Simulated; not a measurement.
# GaHOF (doublet): PBE, r2SCAN, PBE0, B3LYP, wB97M-V, B2PLYP, RPA-PBE over vertical spin and charge gaps, cc-pVTZ, part 2 of 3

Gaussian basis; cc-pVTZ, all electrons in the functionals, frozen cores in the correlation of double hybrids and RPA. Earlier steps stand in the parts before.

## 12. PBE0, charge 1, singlet

File in.yaml:

```yaml
crystal:
  periodic: [false, false, false]
  atoms:
    - {symbol: F, position_ang: [0.000000, -0.613878, 1.472476]}
    - {symbol: Ga, position_ang: [0.000000, 0.320760, -0.018355]}
    - {symbol: O, position_ang: [0.000000, -0.660347, -1.521903]}
    - {symbol: H, position_ang: [0.000000, -0.135382, -2.326935]}
basis:
  gaussian: {orbitals: cc-pVTZ}
total_charge: 1
magnetization: {spin_polarized: true, initial_magnetization: 0}
hamiltonian: {xc: {name: PBE0}}
output: {forces: true, orbitals: {seedname: orbitals}}
```

Command:

```console
$ dft run in.yaml --threads 1 --pin off --events-out ev --progress --plain --max-ram 4096MiB --backend cpu
```

Standard output, cut to the lines that bear on the results:

```text
Functional definition: PBE0
  name "PBE0"
  cite "Adamo & Barone, J. Chem. Phys. 110, 6158 (1999) doi:10.1063/1.478522"
  cite "Perdew, Burke & Ernzerhof, Phys. Rev. Lett. 77, 3865 (1996) doi:10.1103/PhysRevLett.77.3865"
  parent pbe
[...]
773 factors; their error is unknown
[...]
mean field -57140.88542599 eV, -2099.8888079219 hartree, gradient 3.3e-5 eV, S^2 0.000000; 1 other end points of the search recorded, 0 dependent functions left out
[...]
Total energy: -57140.88545538 eV, -2099.8888090019 hartree
Atom 0 at     0.000000    -0.613878     1.472476 Å, force     0.000000     1.796136    -1.149765 eV/Å
Atom 1 at     0.000000     0.320760    -0.018355 Å, force    -0.000000    -3.564549     0.433235 eV/Å
Atom 2 at     0.000000    -0.660347    -1.521903 Å, force     0.000000     1.780038     1.370705 eV/Å
Atom 3 at     0.000000    -0.135382    -2.326935 Å, force    -0.000000    -0.011625    -0.654175 eV/Å
Dipole moment:    -0.000000     0.974958    -0.559994 e Å
```

Wall time 5.5 s (1 thread of AMD EPYC 7R13, shared host); peak memory 0.27 GiB.

From the report: ⟨S²⟩ of the determinant 0.000 (pure singlet: 0.00).

From charge 0, doublet: +9.506 eV.

Orbitals, density, ELF and potential are computed afterwards from the orbital file.

Frontier orbitals at PBE0/cc-pVTZ (alpha spin), with the share of their density that lies nearest to each atom:

| orbital | energy (eV) | lies on |
| --- | --- | --- |
| HOMO | -16.54 | O3 83 %; H4 9 % |
| LUMO | -11.95 | Ga2 66 %; O3 18 %; F1 13 % |

ELF in a plane through or near 4 of the atoms.

Values, 10 rows by 14 columns:
```
0.00 0.00 0.00 0.00 0.00 0.00 0.00 0.00 0.00 0.00 0.00 0.00 0.00 0.00
0.00 0.00 0.00 0.00 0.00 0.01 0.01 0.00 0.00 0.00 0.00 0.00 0.00 0.00
0.00 0.00 0.00 0.00 0.03 0.24 0.23 0.02 0.00 0.07 0.07 0.01 0.00 0.00
0.00 0.00 0.00 0.01 0.24 0.79 0.82 0.18 0.07 0.59 0.67 0.23 0.01 0.00
0.00 0.00 0.00 0.14 0.64 0.40 0.67 0.28 0.14 0.83 0.47 0.63 0.05 0.00
0.00 0.00 0.00 0.48 0.98 0.76 0.71 0.40 0.52 0.63 0.81 0.62 0.06 0.00
0.00 0.00 0.00 0.15 0.57 0.33 0.42 0.61 0.69 0.24 0.44 0.21 0.01 0.00
0.00 0.00 0.00 0.00 0.02 0.14 0.36 0.13 0.11 0.13 0.11 0.01 0.00 0.00
0.00 0.00 0.00 0.00 0.00 0.03 0.14 0.17 0.12 0.04 0.01 0.00 0.00 0.00
0.00 0.00 0.00 0.00 0.00 0.00 0.00 0.00 0.00 0.00 0.00 0.00 0.00 0.00
```
The map spans 9.4 Å across and 6.4 Å up, centred on the molecule. Atoms in the plane (x, y in Å): F1 (2.1, 0.3), Ga2 (0.6, -0.6), O3 (-0.9, 0.4), H4 (-1.7, -0.1).

log10 of the density (e/Å³) in the same plane.

Ten even steps from '0' (-4.0) to '9' (2.0):
```
0000000000000000000000000000
0000000000000000000000000000
0000000001111100000000000000
0000000112222211111211100000
0000000223333322223332210000
0000001234454433334443321000
0000012345666544445665432100
0000023456777654456776532100
0000123556887655567887543100
0000123567787666667887643200
0000123566666678866776543100
0000023455666689976665432100
0000022445555689875554432100
0000012334445678765443321000
0000001222344455544332210000
0000000112233444443321100000
0000000001223333332221000000
0000000000112222222110000000
0000000000001111110000000000
0000000000000000000000000000
```
The map spans 9.4 Å across and 6.4 Å up, centred on the molecule. Atoms in the plane (x, y in Å): F1 (2.1, 0.3), Ga2 (0.6, -0.6), O3 (-0.9, 0.4), H4 (-1.7, -0.1).

On the surface of density 0.002 e/bohr³ the electrostatic potential runs from 3.34 V near F1 to 11.46 V near Ga2.

## 13. PBE0, charge 1, triplet

Changes to in.yaml since step 12:

```diff
@@ -10,3 +10,3 @@
 total_charge: 1
-magnetization: {spin_polarized: true, initial_magnetization: 0}
+magnetization: {spin_polarized: true, initial_magnetization: 2}
 hamiltonian: {xc: {name: PBE0}}
```

Command:

```console
$ dft run in.yaml --threads 2 --pin off --events-out ev --progress --plain --max-ram 24576MiB --backend cuda --devices 0, --max-vram 18GiB
```

Standard output, cut to the lines that bear on the results:

```text
Functional definition: PBE0
  name "PBE0"
  cite "Adamo & Barone, J. Chem. Phys. 110, 6158 (1999) doi:10.1063/1.478522"
  cite "Perdew, Burke & Ernzerhof, Phys. Rev. Lett. 77, 3865 (1996) doi:10.1103/PhysRevLett.77.3865"
  parent pbe
[...]
773 factors; their error is unknown
[...]
mean field -57138.50643649 eV, -2099.8013816704 hartree, gradient 7.7e-6 eV, S^2 2.006099; 5 other end points of the search recorded, 0 dependent functions left out
[...]
Total energy: -57138.50646524 eV, -2099.8013827267 hartree
Atom 0 at     0.000000    -0.613878     1.472476 Å, force     0.000000     0.305540    -0.956425 eV/Å
Atom 1 at     0.000000     0.320760    -0.018355 Å, force    -0.000000     2.051482     4.515745 eV/Å
Atom 2 at     0.000000    -0.660347    -1.521903 Å, force     0.000000    -2.785160    -2.166381 eV/Å
Atom 3 at     0.000000    -0.135382    -2.326935 Å, force    -0.000000     0.428137    -1.392940 eV/Å
Dipole moment:    -0.000000     0.330354    -1.247122 e Å
```

Wall time 8 s (1 × H100 (card shared with other runs) with 2 threads of AMD EPYC 7R13, shared host); peak host memory 0.79 GiB.

From the report: ⟨S²⟩ of the determinant 2.006 (pure triplet: 2.00).

From charge 0, doublet: +11.885 eV.

The fields below are evaluated on a grid from the run's orbitals.

Frontier orbitals at PBE0/cc-pVTZ (alpha spin), with the share of their density that lies nearest to each atom:

```csv
orbital,energy (eV),lies on
HOMO-1,-17.05,F1 96 %
HOMO,-13.91,Ga2 73 %; F1 14 %; O3 10 %
LUMO,-7.70,Ga2 79 %; O3 9 %; F1 9 %
```

ELF in a plane through or near 4 of the atoms.

Values, 10 rows by 14 columns:
```
0.00 0.00 0.00 0.00 0.00 0.00 0.00 0.00 0.00 0.00 0.00 0.00 0.00 0.00
0.00 0.00 0.00 0.00 0.00 0.02 0.01 0.00 0.00 0.00 0.00 0.00 0.00 0.00
0.00 0.00 0.00 0.00 0.12 0.48 0.39 0.02 0.00 0.09 0.10 0.02 0.00 0.00
0.00 0.00 0.00 0.03 0.43 0.91 0.88 0.17 0.10 0.60 0.72 0.28 0.01 0.00
0.00 0.00 0.00 0.18 0.71 0.44 0.70 0.26 0.17 0.82 0.48 0.65 0.05 0.00
0.00 0.00 0.00 0.44 0.99 0.84 0.79 0.41 0.52 0.62 0.83 0.61 0.06 0.00
0.00 0.00 0.00 0.09 0.55 0.26 0.21 0.61 0.69 0.17 0.36 0.21 0.01 0.00
0.00 0.00 0.00 0.00 0.01 0.10 0.60 0.36 0.27 0.30 0.05 0.01 0.00 0.00
0.00 0.00 0.00 0.00 0.00 0.19 0.80 0.89 0.85 0.53 0.04 0.00 0.00 0.00
0.00 0.00 0.00 0.00 0.00 0.01 0.13 0.43 0.38 0.04 0.00 0.00 0.00 0.00
```
The map spans 9.4 Å across and 6.4 Å up, centred on the molecule. Atoms in the plane (x, y in Å): F1 (2.1, 0.3), Ga2 (0.6, -0.6), O3 (-0.9, 0.4), H4 (-1.7, -0.1).

On the surface of density 0.002 e/bohr³ the electrostatic potential runs from 2.86 V near F1 to 9.48 V near H4.

The spin density lies nearest to O3 48 %; Ga2 37 %; F1 10 %.

## 14. B3LYP, charge 0, doublet

Changes to in.yaml since step 13:

```diff
@@ -9,5 +9,3 @@
   gaussian: {orbitals: cc-pVTZ}
-total_charge: 1
-magnetization: {spin_polarized: true, initial_magnetization: 2}
-hamiltonian: {xc: {name: PBE0}}
-output: {forces: true, orbitals: {seedname: orbitals}}
+magnetization: {spin_polarized: true, initial_magnetization: 1}
+hamiltonian: {xc: {name: B3LYP}}
```

The command is unchanged.

Standard output, cut to the lines that bear on the results:

```text
Functional definition: B3LYP
  name "B3LYP"
  cite "Stephens, Devlin, Chabalowski & Frisch, J. Phys. Chem. 98, 11623 (1994) doi:10.1021/j100096a001"
  cite "Becke, Phys. Rev. A 38, 3098 (1988) doi:10.1103/PhysRevA.38.3098"
  cite "Lee, Yang & Parr, Phys. Rev. B 37, 785 (1988) doi:10.1103/PhysRevB.37.785"
  cite "Vosko, Wilk & Nusair, Can. J. Phys. 58, 1200 (1980) doi:10.1139/p80-159"
[...]
765 factors; their error is unknown
[...]
mean field -57163.47504562 eV, -2100.7189611315 hartree, gradient 9.9e-6 eV, S^2 0.752833; 0 other end points of the search recorded, 0 dependent functions left out
reference -57163.47524934 eV, -2100.7189686180 hartree; 25, 24 occupied and 92, 93 virtual orbitals, 765 factors
Total energy: -57163.47524934 eV, -2100.7189686180 hartree
```

It took 9.5 s on 1 × H100 (card shared with other runs) with 2 threads of AMD EPYC 7R13, shared host; peak host memory 0.77 GiB.

From the report: ⟨S²⟩ of the determinant 0.753 (pure doublet: 0.75).

## 15. B3LYP, charge 0, quartet

Changes to in.yaml since step 14:

```diff
@@ -9,3 +9,3 @@
   gaussian: {orbitals: cc-pVTZ}
-magnetization: {spin_polarized: true, initial_magnetization: 1}
+magnetization: {spin_polarized: true, initial_magnetization: 3}
 hamiltonian: {xc: {name: B3LYP}}
```

The command is unchanged.

Standard output, cut to the lines that bear on the results:

```text
Functional definition: B3LYP
  name "B3LYP"
  cite "Stephens, Devlin, Chabalowski & Frisch, J. Phys. Chem. 98, 11623 (1994) doi:10.1021/j100096a001"
  cite "Becke, Phys. Rev. A 38, 3098 (1988) doi:10.1103/PhysRevA.38.3098"
  cite "Lee, Yang & Parr, Phys. Rev. B 37, 785 (1988) doi:10.1103/PhysRevB.37.785"
  cite "Vosko, Wilk & Nusair, Can. J. Phys. 58, 1200 (1980) doi:10.1139/p80-159"
[...]
765 factors; their error is unknown
[...]
mean field -57157.00903388 eV, -2100.4813395829 hartree, gradient 1.7e-5 eV, S^2 3.755030; 4 other end points of the search recorded, 0 dependent functions left out
reference -57157.00924377 eV, -2100.4813472961 hartree; 26, 23 occupied and 91, 94 virtual orbitals, 765 factors
Total energy: -57157.00924377 eV, -2100.4813472961 hartree
```

Run time: 7 s. Hardware: 1 × H100 (card shared with other runs) with 2 threads of AMD EPYC 7R13, shared host; peak host memory 0.78 GiB.

From the report: ⟨S²⟩ of the determinant 3.755 (pure quartet: 3.75).

From charge 0, doublet: +6.466 eV.

## 16. B3LYP, charge 1, singlet

Changes to in.yaml since step 15:

```diff
@@ -9,3 +9,4 @@
   gaussian: {orbitals: cc-pVTZ}
-magnetization: {spin_polarized: true, initial_magnetization: 3}
+total_charge: 1
+magnetization: {spin_polarized: true, initial_magnetization: 0}
 hamiltonian: {xc: {name: B3LYP}}
```

Command:

```console
$ dft run in.yaml --threads 1 --pin off --events-out ev --progress --plain --max-ram 4096MiB --backend cpu
```

Standard output, cut to the lines that bear on the results:

```text
Functional definition: B3LYP
  name "B3LYP"
  cite "Stephens, Devlin, Chabalowski & Frisch, J. Phys. Chem. 98, 11623 (1994) doi:10.1021/j100096a001"
  cite "Becke, Phys. Rev. A 38, 3098 (1988) doi:10.1103/PhysRevA.38.3098"
  cite "Lee, Yang & Parr, Phys. Rev. B 37, 785 (1988) doi:10.1103/PhysRevB.37.785"
  cite "Vosko, Wilk & Nusair, Can. J. Phys. 58, 1200 (1980) doi:10.1139/p80-159"
[...]
765 factors; their error is unknown
[...]
mean field -57153.91392397 eV, -2100.3675963917 hartree, gradient 4.1e-5 eV, S^2 0.000000; 1 other end points of the search recorded, 0 dependent functions left out
reference -57153.91412444 eV, -2100.3676037588 hartree; 24, 24 occupied and 93, 93 virtual orbitals, 765 factors
Total energy: -57153.91412444 eV, -2100.3676037588 hartree
```

Wall time 4.5 s (1 thread of AMD EPYC 7R13, shared host); peak memory 0.27 GiB.

From the report: ⟨S²⟩ of the determinant 0.000 (pure singlet: 0.00).

From charge 0, doublet: +9.561 eV.

## 17. B3LYP, charge 1, triplet

Changes to in.yaml since step 16:

```diff
@@ -10,3 +10,3 @@
 total_charge: 1
-magnetization: {spin_polarized: true, initial_magnetization: 0}
+magnetization: {spin_polarized: true, initial_magnetization: 2}
 hamiltonian: {xc: {name: B3LYP}}
```

Command:

```console
$ dft run in.yaml --threads 2 --pin off --events-out ev --progress --plain --max-ram 24576MiB --backend cuda --devices 0, --max-vram 18GiB
```

Standard output, cut to the lines that bear on the results:

```text
Functional definition: B3LYP
  name "B3LYP"
  cite "Stephens, Devlin, Chabalowski & Frisch, J. Phys. Chem. 98, 11623 (1994) doi:10.1021/j100096a001"
  cite "Becke, Phys. Rev. A 38, 3098 (1988) doi:10.1103/PhysRevA.38.3098"
  cite "Lee, Yang & Parr, Phys. Rev. B 37, 785 (1988) doi:10.1103/PhysRevB.37.785"
  cite "Vosko, Wilk & Nusair, Can. J. Phys. 58, 1200 (1980) doi:10.1139/p80-159"
[...]
765 factors; their error is unknown
[...]
mean field -57151.49066425 eV, -2100.2785432395 hartree, gradient 2.1e-5 eV, S^2 2.007660; 4 other end points of the search recorded, 0 dependent functions left out
reference -57151.49086198 eV, -2100.2785505061 hartree; 25, 23 occupied and 92, 94 virtual orbitals, 765 factors
Total energy: -57151.49086198 eV, -2100.2785505061 hartree
```

It took 4.3 s on 1 × H100 (card shared with other runs) with 2 threads of AMD EPYC 7R13, shared host; peak host memory 0.78 GiB.

From the report: ⟨S²⟩ of the determinant 2.008 (pure triplet: 2.00).

From charge 0, doublet: +11.984 eV.

## 18. wB97M-V, charge 0, doublet

Changes to in.yaml since step 17:

```diff
@@ -9,4 +9,4 @@
   gaussian: {orbitals: cc-pVTZ}
-total_charge: 1
-magnetization: {spin_polarized: true, initial_magnetization: 2}
-hamiltonian: {xc: {name: B3LYP}}
+magnetization: {spin_polarized: true, initial_magnetization: 1}
+hamiltonian: {xc: {name: wB97M-V}}
+output: {orbitals: {seedname: orbitals}}
```

The command is unchanged.

Standard output, cut to the lines that bear on the results:

```text
Functional definition: wB97M-V
  name "wB97M-V"
  cite "Mardirossian & Head-Gordon, J. Chem. Phys. 144, 214110 (2016) doi:10.1063/1.4952647"
  cite "Becke, J. Chem. Phys. 107, 8554 (1997) doi:10.1063/1.475007"
  cite "Vydrov & Van Voorhis, J. Chem. Phys. 133, 244103 (2010) doi:10.1063/1.3521275"
  # Of w^i u^j: cxij and so on, Table III.
[...]
  gx(w, u) = 1 - cx + cx01*u + cx10*w
[...]
      + integral(e_c_pw_mod_opposite_spin*gos(b97_w_opposite, b97_u_opposite)) + vv10(b, c)
753 factors; their error is unknown
157 factors; integrals over basis functions are off by at most 1.4e-5 eV
[...]
mean field -57157.99683212 eV, -2100.5176404986 hartree, gradient 2.1e-5 eV, S^2 0.753844; 0 other end points of the search recorded, 0 dependent functions left out
reference -57157.99687486 eV, -2100.5176420694 hartree; 25, 24 occupied and 92, 93 virtual orbitals, 753 factors
Total energy: -57157.99687486 eV, -2100.5176420694 hartree
```

Run time: 11 s. Hardware: 1 × H100 (card shared with other runs) with 2 threads of AMD EPYC 7R13, shared host; peak host memory 0.85 GiB.

From the report: ⟨S²⟩ of the determinant 0.754 (pure doublet: 0.75).

## 19. wB97M-V, charge 0, quartet

Changes to in.yaml since step 18:

```diff
@@ -9,4 +9,4 @@
   gaussian: {orbitals: cc-pVTZ}
-magnetization: {spin_polarized: true, initial_magnetization: 1}
+magnetization: {spin_polarized: true, initial_magnetization: 3}
 hamiltonian: {xc: {name: wB97M-V}}
-output: {orbitals: {seedname: orbitals}}
+output: {forces: true, orbitals: {seedname: orbitals}}
```

The command is unchanged.

Standard output:

```text
Functional definition: wB97M-V
  name "wB97M-V"
  cite "Mardirossian & Head-Gordon, J. Chem. Phys. 144, 214110 (2016) doi:10.1063/1.4952647"
  cite "Becke, J. Chem. Phys. 107, 8554 (1997) doi:10.1063/1.475007"
  cite "Vydrov & Van Voorhis, J. Chem. Phys. 133, 244103 (2010) doi:10.1063/1.3521275"
  # Of w^i u^j: cxij and so on, Table III.
  parameter omega = 0.3/bohr
  parameter cx = 0.15
  parameter cx01 = 1.007
  parameter cx10 = 0.259
  parameter css00 = 0.443
  parameter css04 = -1.437
  parameter css10 = -4.535
  parameter css20 = -3.390
  parameter css43 = 4.278
  parameter cos00 = 1.000
  parameter cos10 = 1.358
  parameter cos20 = 2.924
  parameter cos21 = -8.812
  parameter cos60 = -1.390
  parameter cos61 = 9.142
  parameter b = 6.0
  parameter c = 0.01
  gx(w, u) = 1 - cx + cx01*u + cx10*w
  gss(w, u) = css00 + css04*u^4 + css10*w + css20*w^2 + css43*w^4*u^3
  gos(w, u) = cos00 + cos10*w + (cos20 + cos21*u)*w^2 + (cos60 + cos61*u)*w^6
  exchange = spin_sum(e_x_unif_sr(omega)*gx(b97_w, b97_u_x)) + cx*exact_x_sr(omega) + exact_x_lr(omega)
  correlation = spin_sum(e_c_pw_mod_same_spin*gss(b97_w, b97_u_same))
      + integral(e_c_pw_mod_opposite_spin*gos(b97_w_opposite, b97_u_opposite)) + vv10(b, c)
753 factors; their error is unknown
157 factors; integrals over basis functions are off by at most 1.4e-5 eV
mean field evaluation 1: about -57148.3689 eV, gradient 2.8e1 eV
mean field evaluation 2: about -57144.6313 eV, gradient 4.7e1 eV
mean field evaluation 4: about -57151.2285 eV, gradient 2.0e0 eV
mean field evaluation 8: about -57151.3152 eV, gradient 1.2e-1 eV
mean field evaluation 16: about -57151.4238 eV, gradient 2.1e-3 eV
mean field -57151.42377033 eV, -2100.2760849333 hartree, gradient 1.9e-5 eV, S^2 3.754607; 2 other end points of the search recorded, 0 dependent functions left out
the calculation of the forces begins
reference -57151.42381007 eV, -2100.2760863935 hartree; 26, 23 occupied and 91, 94 virtual orbitals, 753 factors
Total energy: -57151.42381007 eV, -2100.2760863935 hartree
Atom 0 at     0.000000    -0.613878     1.472476 Å, force     0.000000    -0.456089     0.218106 eV/Å
Atom 1 at     0.000000     0.320760    -0.018355 Å, force     0.000000     3.490439     3.984098 eV/Å
Atom 2 at     0.000000    -0.660347    -1.521903 Å, force     0.000000    -3.539953    -3.357096 eV/Å
Atom 3 at     0.000000    -0.135382    -2.326935 Å, force    -0.000000     0.505603    -0.845109 eV/Å
Dipole moment:    -0.000000    -0.007109    -1.205320 e Å
```

Wall time 11 s (1 × H100 (card shared with other runs) with 2 threads of AMD EPYC 7R13, shared host); peak host memory 0.88 GiB.

From the report: ⟨S²⟩ of the determinant 3.755 (pure quartet: 3.75).

From charge 0, doublet: +6.573 eV.

## 20. wB97M-V, charge 1, singlet

Changes to in.yaml since step 19:

```diff
@@ -9,3 +9,4 @@
   gaussian: {orbitals: cc-pVTZ}
-magnetization: {spin_polarized: true, initial_magnetization: 3}
+total_charge: 1
+magnetization: {spin_polarized: true, initial_magnetization: 0}
 hamiltonian: {xc: {name: wB97M-V}}
```

Command:

```console
$ dft run in.yaml --threads 1 --pin off --events-out ev --progress --plain --max-ram 4096MiB --backend cpu
```

Standard output, cut to the lines that bear on the results:

```text
Functional definition: wB97M-V
  name "wB97M-V"
  cite "Mardirossian & Head-Gordon, J. Chem. Phys. 144, 214110 (2016) doi:10.1063/1.4952647"
  cite "Becke, J. Chem. Phys. 107, 8554 (1997) doi:10.1063/1.475007"
  cite "Vydrov & Van Voorhis, J. Chem. Phys. 133, 244103 (2010) doi:10.1063/1.3521275"
  # Of w^i u^j: cxij and so on, Table III.
[...]
  gx(w, u) = 1 - cx + cx01*u + cx10*w
[...]
Total energy: -57148.52922817 eV, -2100.1697124710 hartree
Atom 0 at     0.000000    -0.613878     1.472476 Å, force     0.000000     1.817465    -1.149977 eV/Å
Atom 1 at     0.000000     0.320760    -0.018355 Å, force     0.000000    -3.629597     0.401403 eV/Å
Atom 2 at     0.000000    -0.660347    -1.521903 Å, force     0.000000     1.801414     1.442128 eV/Å
Atom 3 at     0.000000    -0.135382    -2.326935 Å, force    -0.000000     0.010718    -0.693554 eV/Å
Dipole moment:    -0.000000     1.000152    -0.546605 e Å
```

Run time: 13 s. Hardware: 1 thread of AMD EPYC 7R13, shared host; peak memory 0.4 GiB.

From the report: ⟨S²⟩ of the determinant 0.000 (pure singlet: 0.00).

From charge 0, doublet: +9.468 eV.

## 21. wB97M-V, charge 1, triplet

Changes to in.yaml since step 20:

```diff
@@ -10,3 +10,3 @@
 total_charge: 1
-magnetization: {spin_polarized: true, initial_magnetization: 0}
+magnetization: {spin_polarized: true, initial_magnetization: 2}
 hamiltonian: {xc: {name: wB97M-V}}
```

Command:

```console
$ dft run in.yaml --threads 2 --pin off --events-out ev --progress --plain --max-ram 24576MiB --backend cuda --devices 0, --max-vram 18GiB
```

Standard output:

```text
Functional definition: wB97M-V
  name "wB97M-V"
  cite "Mardirossian & Head-Gordon, J. Chem. Phys. 144, 214110 (2016) doi:10.1063/1.4952647"
  cite "Becke, J. Chem. Phys. 107, 8554 (1997) doi:10.1063/1.475007"
  cite "Vydrov & Van Voorhis, J. Chem. Phys. 133, 244103 (2010) doi:10.1063/1.3521275"
  # Of w^i u^j: cxij and so on, Table III.
  parameter omega = 0.3/bohr
  parameter cx = 0.15
  parameter cx01 = 1.007
  parameter cx10 = 0.259
  parameter css00 = 0.443
  parameter css04 = -1.437
  parameter css10 = -4.535
  parameter css20 = -3.390
  parameter css43 = 4.278
  parameter cos00 = 1.000
  parameter cos10 = 1.358
  parameter cos20 = 2.924
  parameter cos21 = -8.812
  parameter cos60 = -1.390
  parameter cos61 = 9.142
  parameter b = 6.0
  parameter c = 0.01
  gx(w, u) = 1 - cx + cx01*u + cx10*w
  gss(w, u) = css00 + css04*u^4 + css10*w + css20*w^2 + css43*w^4*u^3
  gos(w, u) = cos00 + cos10*w + (cos20 + cos21*u)*w^2 + (cos60 + cos61*u)*w^6
  exchange = spin_sum(e_x_unif_sr(omega)*gx(b97_w, b97_u_x)) + cx*exact_x_sr(omega) + exact_x_lr(omega)
  correlation = spin_sum(e_c_pw_mod_same_spin*gss(b97_w, b97_u_same))
      + integral(e_c_pw_mod_opposite_spin*gos(b97_w_opposite, b97_u_opposite)) + vv10(b, c)
753 factors; their error is unknown
157 factors; integrals over basis functions are off by at most 1.4e-5 eV
mean field evaluation 1: about -57134.1814 eV, gradient 6.2e1 eV
mean field evaluation 2: about -57081.2280 eV, gradient 1.3e2 eV
mean field evaluation 4: about -57145.7092 eV, gradient 7.2e0 eV
mean field evaluation 8: about -57145.9171 eV, gradient 1.3e-1 eV
mean field evaluation 16: about -57146.0245 eV, gradient 1.1e-3 eV
mean field -57146.02447769 eV, -2100.0776645884 hartree, gradient 2.4e-5 eV, S^2 2.006046; 1 other end points of the search recorded, 0 dependent functions left out
the calculation of the forces begins
reference -57146.02452059 eV, -2100.0776661650 hartree; 25, 23 occupied and 92, 94 virtual orbitals, 753 factors
Total energy: -57146.02452059 eV, -2100.0776661650 hartree
Atom 0 at     0.000000    -0.613878     1.472476 Å, force     0.000000     0.398091    -1.101457 eV/Å
Atom 1 at     0.000000     0.320760    -0.018355 Å, force     0.000000     2.162762     4.994309 eV/Å
Atom 2 at     0.000000    -0.660347    -1.521903 Å, force     0.000000    -3.021033    -2.415841 eV/Å
Atom 3 at     0.000000    -0.135382    -2.326935 Å, force    -0.000000     0.460180    -1.477011 eV/Å
Dipole moment:    -0.000000     0.321905    -1.321918 e Å
```

Wall time 5.5 s (1 × H100 (card shared with other runs) with 2 threads of AMD EPYC 7R13, shared host); peak host memory 0.88 GiB.

From the report: ⟨S²⟩ of the determinant 2.006 (pure triplet: 2.00).

From charge 0, doublet: +11.972 eV.

(Continued in part 3 of 3.)
